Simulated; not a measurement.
# CdFH6NSi2: one molecule under many settings, part 2 of 2

Gaussian basis; the settings change from run to run. The steps go on from the part before.

### Step 6. wPBEh/def2-SVP

The input, in.yaml:

```yaml
crystal:
  periodic: [false, false, false]
  atoms:
    - {symbol: F, position_ang: [-0.145270, -1.875095, 3.655740]}
    - {symbol: Cd, position_ang: [-0.073838, -0.994039, 1.941746]}
    - {symbol: N, position_ang: [0.002604, -0.062868, 0.171302]}
    - {symbol: Si, position_ang: [-1.479900, 0.471828, -0.525865]}
    - {symbol: Si, position_ang: [1.538094, 0.091365, -0.595667]}
    - {symbol: H, position_ang: [-2.560102, 0.342820, 0.494497]}
    - {symbol: H, position_ang: [-1.389681, 1.895296, -0.955157]}
    - {symbol: H, position_ang: [-1.878394, -0.333389, -1.715271]}
    - {symbol: H, position_ang: [2.597834, -0.307205, 0.375265]}
    - {symbol: H, position_ang: [1.784242, 1.495123, -1.028756]}
    - {symbol: H, position_ang: [1.669908, -0.780834, -1.797233]}
basis:
  gaussian: {orbitals: def2-SVP}
hamiltonian: {xc: {name: wPBEh}}
```

On the command line:

```bash
$ dft run in.yaml --threads 4 --pin off --events-out ev --progress --plain --max-ram 11315MiB
```

What it wrote, cut to the lines that bear on the results:

```text
Functional definition: wPBEh
  name "wPBEh"
  cite "Heyd, Scuseria & Ernzerhof, J. Chem. Phys. 118, 8207 (2003) doi:10.1063/1.1564060"
  cite "Krukau, Vydrov, Izmaylov & Scuseria, J. Chem. Phys. 125, 224106 (2006) doi:10.1063/1.2404663"
  cite "Heyd & Scuseria, J. Chem. Phys. 120, 7274 (2004) doi:10.1063/1.1668634"
  cite "Ernzerhof & Perdew, J. Chem. Phys. 109, 3313 (1998) doi:10.1063/1.476928"
  cite "Perdew, Burke & Ernzerhof, Phys. Rev. Lett. 77, 3865 (1996) doi:10.1103/PhysRevLett.77.3865"
  parent pbe
[...]
1234 factors; integrals over basis functions are off by at most 1.2e-3 eV
115 factors; integrals over basis functions are off by at most 1.6e-6 eV
[...]
mean field -24606.60828181 eV, -904.2761753985 hartree, gradient 6.1e-5 eV, S^2 0.000000; 0 other end points of the search recorded, 0 dependent functions left out
reference -24606.60833412 eV, -904.2761773206 hartree; 35, 35 occupied and 90, 90 virtual orbitals, 1234 factors
Total energy: -24606.60833412 eV, -904.2761773206 hartree
```

It took 0.85 s on 4 threads of AMD EPYC 9R45, shared host.

### Step 7. PBE0/def2-mTZVP

Options: finite nuclei, high accuracy.

Edit in.yaml of step 6 so:

```diff
@@ -15,3 +15,4 @@
 basis:
-  gaussian: {orbitals: def2-SVP}
-hamiltonian: {xc: {name: wPBEh}}
+  gaussian: {orbitals: def2-mTZVP, nuclear_model: gaussian}
+hamiltonian: {xc: {name: PBE0}}
+accuracy: high
```

The command is unchanged.

What it wrote:

```text
Functional definition: PBE0
  name "PBE0"
  cite "Adamo & Barone, J. Chem. Phys. 110, 6158 (1999) doi:10.1063/1.478522"
  cite "Perdew, Burke & Ernzerhof, Phys. Rev. Lett. 77, 3865 (1996) doi:10.1103/PhysRevLett.77.3865"
  parent pbe
  parameter a = 0.25
  parameter kappa = 0.804
  parameter beta = 0.06672455060314922
  exchange = (1 - a)*pbe_x(kappa = kappa, mu = beta*pi^2/3) + a*exact_x
  correlation = pbe_c(beta = beta)
2792 factors; integrals over basis functions are off by at most 5.1e-8 eV
mean field evaluation 1: about -24605.5191 eV, gradient 7.7e1 eV
mean field evaluation 2: about -24567.6564 eV, gradient 1.5e2 eV
mean field evaluation 4: about -24616.1855 eV, gradient 7.7e0 eV
mean field evaluation 8: about -24616.6223 eV, gradient 3.8e-1 eV
mean field evaluation 16: about -24616.6229 eV, gradient 3.4e-5 eV
mean field -24616.62291434 eV, -904.6442063555 hartree, gradient 1.6e-8 eV, S^2 0.000000; 0 other end points of the search recorded, 0 dependent functions left out
reference -24616.62291830 eV, -904.6442065012 hartree; 35, 35 occupied and 98, 98 virtual orbitals, 2792 factors
Total energy: -24616.62291830 eV, -904.6442065012 hartree
```

Run time: 2.4 s. Hardware: 4 threads of AMD EPYC 9R45, shared host; peak memory 0.7 GiB.

### Step 8. wB97/ANO-RCC-VTZP

Options: finite nuclei.

Edit in.yaml of step 7 so:

```diff
@@ -15,4 +15,4 @@
 basis:
-  gaussian: {orbitals: def2-mTZVP, nuclear_model: gaussian}
-hamiltonian: {xc: {name: PBE0}}
-accuracy: high
+  gaussian: {orbitals: ANO-RCC-VTZP, nuclear_model: gaussian}
+hamiltonian: {xc: {name: wB97}}
+output: {forces: true}
```

Launched as before.

What it wrote, cut to the lines that bear on the results:

```text
Functional definition: wB97
  name "wB97"
  cite "Chai & Head-Gordon, J. Chem. Phys. 128, 084106 (2008) doi:10.1063/1.2834918"
  cite "Becke, J. Chem. Phys. 107, 8554 (1997) doi:10.1063/1.475007"
[...]
  # The coefficients of nought are those of the uniform gas.
[...]
      + integral(e_c_pw_opposite_spin*poly(b97_u_opposite, 1, cos1, cos2, cos3, cos4))
2083 factors; their error is unknown
668 factors; integrals over basis functions are off by at most 5.5e-5 eV
[...]
mean field -172328.50320950 eV, -6332.9556844945 hartree, gradient 9.7e-6 eV, S^2 0.000000; 0 other end points of the search recorded, 0 dependent functions left out
[...]
reference -172328.50319238 eV, -6332.9556838653 hartree; 49, 49 occupied and 231, 231 virtual orbitals, 2083 factors
Total energy: -172328.50319238 eV, -6332.9556838653 hartree
Relativity: scalar
[...]
Atom 1 at    -0.073838    -0.994039     1.941746 Å, force     0.000738     0.004269     0.009111 eV/Å
Atom 2 at     0.002604    -0.062868     0.171302 Å, force    -0.007209    -0.076836     0.106633 eV/Å
Atom 3 at    -1.479900     0.471828    -0.525865 Å, force    -0.121443     0.077905    -0.107915 eV/Å
Atom 4 at     1.538094     0.091365    -0.595667 Å, force     0.131879     0.045995    -0.113873 eV/Å
Atom 5 at    -2.560102     0.342820     0.494497 Å, force     0.032088     0.002522    -0.031807 eV/Å
Atom 6 at    -1.389681     1.895296    -0.955157 Å, force    -0.006667    -0.056544     0.013986 eV/Å
Atom 7 at    -1.878394    -0.333389    -1.715271 Å, force     0.017847     0.034414     0.047790 eV/Å
Atom 8 at     2.597834    -0.307205     0.375265 Å, force    -0.031869     0.010553    -0.030350 eV/Å
Atom 9 at     1.784242     1.495123    -1.028756 Å, force    -0.006913    -0.056487     0.014018 eV/Å
Atom 10 at     1.669908    -0.780834    -1.797233 Å, force    -0.006534     0.037488     0.048421 eV/Å
Dipole moment:     0.012135     0.148749    -0.286386 e Å
```

Wall time 12 s (4 threads of AMD EPYC 9R45, shared host); peak memory 1.3 GiB.

Largest force 0.180 eV/Å, dipole 1.55 D.

### Step 9. RPBE/def2-TZVPD

Options: multiplicity 3, a point charge of 2.00 e beside it, high accuracy, the search for lower states set to full.

Edit in.yaml of step 8 so:

```diff
@@ -15,4 +15,7 @@
 basis:
-  gaussian: {orbitals: ANO-RCC-VTZP, nuclear_model: gaussian}
-hamiltonian: {xc: {name: wB97}}
+  gaussian: {orbitals: def2-TZVPD, point_charges: [{charge: 2.00, position_ang: [6.687, 0.228, -0.687]}]}
+magnetization: {spin_polarized: true, initial_magnetization: 2}
+hamiltonian: {xc: {name: RPBE}}
+accuracy: high
+scf: {lower_state_search: full}
 output: {forces: true}
```

Launched as before.

What it wrote, cut to the lines that bear on the results:

```text
Functional definition: RPBE
  name "RPBE"
  cite "Hammer, Hansen & Nørskov, Phys. Rev. B 59, 7413 (1999) doi:10.1103/PhysRevB.59.7413"
  cite "Perdew, Burke & Ernzerhof, Phys. Rev. Lett. 77, 3865 (1996) doi:10.1103/PhysRevLett.77.3865"
[...]
4475 factors; integrals over basis functions are off by at most 6.0e-9 eV
[...]
mean field -24627.11650863 eV, -905.0298388332 hartree, gradient 6.2e-8 eV, S^2 2.004354; 11 other end points of the search recorded, 0 dependent functions left out
[...]
reference -24627.11651383 eV, -905.0298390242 hartree; 36, 34 occupied and 221, 223 virtual orbitals, 4475 factors
Total energy: -24627.11651383 eV, -905.0298390242 hartree
Atom 0 at    -0.145270    -1.875095     3.655740 Å, force     0.055660    -0.058917     0.087845 eV/Å
Atom 1 at    -0.073838    -0.994039     1.941746 Å, force    -0.153234    -0.578472     1.191116 eV/Å
Atom 2 at     0.002604    -0.062868     0.171302 Å, force    -0.041040    -0.057883    -0.988989 eV/Å
Atom 3 at    -1.479900     0.471828    -0.525865 Å, force    -1.856315     0.534280     0.038064 eV/Å
Atom 4 at     1.538094     0.091365    -0.595667 Å, force     5.634237     0.370970     0.637429 eV/Å
Atom 5 at    -2.560102     0.342820     0.494497 Å, force    -0.019075    -0.034234     0.060471 eV/Å
Atom 6 at    -1.389681     1.895296    -0.955157 Å, force     0.297603     0.095305    -0.180210 eV/Å
Atom 7 at    -1.878394    -0.333389    -1.715271 Å, force     0.245763    -0.169524    -0.287553 eV/Å
Atom 8 at     2.597834    -0.307205     0.375265 Å, force    -0.296210    -0.124534     0.116258 eV/Å
Atom 9 at     1.784242     1.495123    -1.028756 Å, force    -0.215574     0.015576    -0.317627 eV/Å
Atom 10 at     1.669908    -0.780834    -1.797233 Å, force    -0.497568     0.050940    -0.233130 eV/Å
Dipole moment:    -4.508163    -0.156029     0.601547 e Å
```

It took 33 s on 4 threads of AMD EPYC 9R45, shared host; peak memory 2.2 GiB.

Largest force 5.682 eV/Å, dipole 21.86 D, ⟨S²⟩ 2.004.

### Step 10. B2GP-PLYP/ANO-RCC-VTZP

Options: a grid of angular degree 47, finite nuclei.

Edit in.yaml of step 9 so:

```diff
@@ -15,7 +15,4 @@
 basis:
-  gaussian: {orbitals: def2-TZVPD, point_charges: [{charge: 2.00, position_ang: [6.687, 0.228, -0.687]}]}
-magnetization: {spin_polarized: true, initial_magnetization: 2}
-hamiltonian: {xc: {name: RPBE}}
-accuracy: high
-scf: {lower_state_search: full}
+  gaussian: {orbitals: ANO-RCC-VTZP, final_grid: {core_spheres: 20, valence_spheres: 16, degree: 47}, nuclear_model: gaussian}
+hamiltonian: {xc: {name: B2GP-PLYP}}
 output: {forces: true}
```

The command is unchanged.

What it wrote, cut to the lines that bear on the results:

```text
Functional definition: B2GP-PLYP
  name "B2GP-PLYP"
  cite "Karton, Tarnopolsky, Lamère, Schatz & Martin, J. Phys. Chem. A 112, 12868 (2008) doi:10.1021/jp801805p"
  cite "Becke, Phys. Rev. A 38, 3098 (1988) doi:10.1103/PhysRevA.38.3098"
  cite "Lee, Yang & Parr, Phys. Rev. B 37, 785 (1988) doi:10.1103/PhysRevB.37.785"
[...]
1830 factors; integrals over basis functions are off by at most 9.3e-4 eV
[...]
mean field -172268.64201661 eV, -6330.7558262309 hartree, gradient 4.0e-6 eV, S^2 0.000000; 0 other end points of the search recorded, 0 dependent functions left out
26 core orbitals not correlated, not the lowest: weight in the atoms' cores, before any rotation towards them, 1.000 or more for the frozen orbitals, at most 0.000 for the correlated occupied ones
reference -172268.64218622 eV, -6330.7558324641 hartree; 23, 23 occupied and 231, 231 virtual orbitals, 1830 factors
[...]
Atom 1 at    -0.073838    -0.994039     1.941746 Å, force    -0.001770    -0.022155     0.044719 eV/Å
Atom 2 at     0.002604    -0.062868     0.171302 Å, force    -0.005749    -0.070800     0.136868 eV/Å
Atom 3 at    -1.479900     0.471828    -0.525865 Å, force    -0.358844     0.118612    -0.131248 eV/Å
Atom 4 at     1.538094     0.091365    -0.595667 Å, force     0.370637     0.026683    -0.148221 eV/Å
Atom 5 at    -2.560102     0.342820     0.494497 Å, force     0.142031     0.013184    -0.126584 eV/Å
Atom 6 at    -1.389681     1.895296    -0.955157 Å, force    -0.007384    -0.185532     0.054601 eV/Å
Atom 7 at    -1.878394    -0.333389    -1.715271 Å, force     0.057065     0.102946     0.151265 eV/Å
Atom 8 at     2.597834    -0.307205     0.375265 Å, force    -0.139927     0.048677    -0.120092 eV/Å
Atom 9 at     1.784242     1.495123    -1.028756 Å, force    -0.036358    -0.181850     0.055316 eV/Å
Atom 10 at     1.669908    -0.780834    -1.797233 Å, force    -0.022781     0.113021     0.153170 eV/Å
Dipole moment:     0.013215     0.160921    -0.306024 e Å
```

Run time: 28 s. Hardware: 4 threads of AMD EPYC 9R45, shared host; peak memory 1.7 GiB.

Largest force 0.400 eV/Å, dipole 1.66 D.

### Step 11. All runs side by side

```tsv
level	charge	multiplicity	geometry	functions	energy (eV)	time
BLYP/def2-SVP	0	1	relaxed	125	-24614.863	0.55 s
r2SCAN/x2c-TZVPPall	0	1	shaken	309	-172310.900	2.5 s
r2SCAN/def2-mTZVPP	1	2	relaxed	165	-24617.469	1.5 s
PBEsol/def2-mTZVPP	0	1	scaled	165	-24566.064	0.65 s
wPBEh/def2-SVP	0	1	relaxed	125	-24606.608	0.85 s
PBE0/def2-mTZVP	0	1	relaxed	133	-24616.623	2.4 s
wB97/ANO-RCC-VTZP	0	1	relaxed	280	-172328.503	12 s
RPBE/def2-TZVPD	0	3	relaxed, point charge	257	-24627.117	33 s
B2GP-PLYP/ANO-RCC-VTZP	0	1	relaxed	280	-172283.483	28 s
```

### Step 12. Results

This closing draws on all 2 parts.

| quantity | value |
| --- | --- |
| runs | 9 |
| quickest | BLYP/def2-SVP, 0.55 s |
| slowest | RPBE/def2-TZVPD, 33 s |
| spread of total energies, same state and geometry | 147721.9 eV |
| dipole, same state and geometry | 1.05 to 1.66 D |

**Reading.** Run time spans a factor of 59, from BLYP/def2-SVP to RPBE/def2-TZVPD. The jobs differ in tasks and options as well as level. Total energies at one charge and spin differ by 147722 eV between levels, so only differences within one level mean anything. Some of these runs are scalar-relativistic and others not, which shifts the totals of all-electron atoms past neon by several eV an atom and more; core potentials, where a basis has them, take the core out of the total altogether. At the PBE0-D4/def2-TZVP geometry and in the same state, the sound runs without point charges leave forces up to 0.75 eV/Å (BLYP/def2-SVP). At that geometry and state the dipole changes by 58 % between the lowest and highest value.
